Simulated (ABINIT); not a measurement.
A run of ABINIT 10.8.3 (patched build) is set up as follows.

File run.abi:

```
pp_dirpath "./"
pseudos "Ge.upf, Ga.upf"

acell 3*1.0
rprim
     0.0000000000     6.4008179684     6.4008179684
     6.4008179684     0.0000000000     6.4008179684
     6.4008179684     6.4008179684     0.0000000000
ntypat 2
znucl 32 31
natom 4
typat 1 1 1 2
xred
     0.5000000000     0.5000000000     0.5000000000
     0.7500000000     0.7500000000     0.7500000000
     0.2500000000     0.2500000000     0.2500000000
     0.0000000000     0.0000000000     0.0000000000

ecut 40.0

kptopt 1
ngkpt 7 7 7
nshiftk 1
shiftk 0.0 0.0 0.0

ixc -116133

nband 33
occopt 3
tsmear 0.00183747

nstep 100
tolvrs 1.0e-10

iomode 3
prtwf 0
prteig 0
prtebands 0
enunit 2
prtden 1
prtvha 1
prtvclmb 1
prtpot 1
prtelf 1
```

Potentials or basis: PseudoDojo NC SR PBEsol v0.4.1 standard.

Command:

```bash
$ abinit run.abi > log 2>&1
```

**Question.** What does it give for the band gap on the k mesh?

**Answer.** None (metal or under the smearing width).

**Question.** Predict the pressure.

**Answer.** -3.9 GPa.

Run time: the PBEsol single point behind this (4 atoms in its input) took 3.8 min of wall time on one thread of Arm Neoverse V2. The host was shared, so the time is rough.
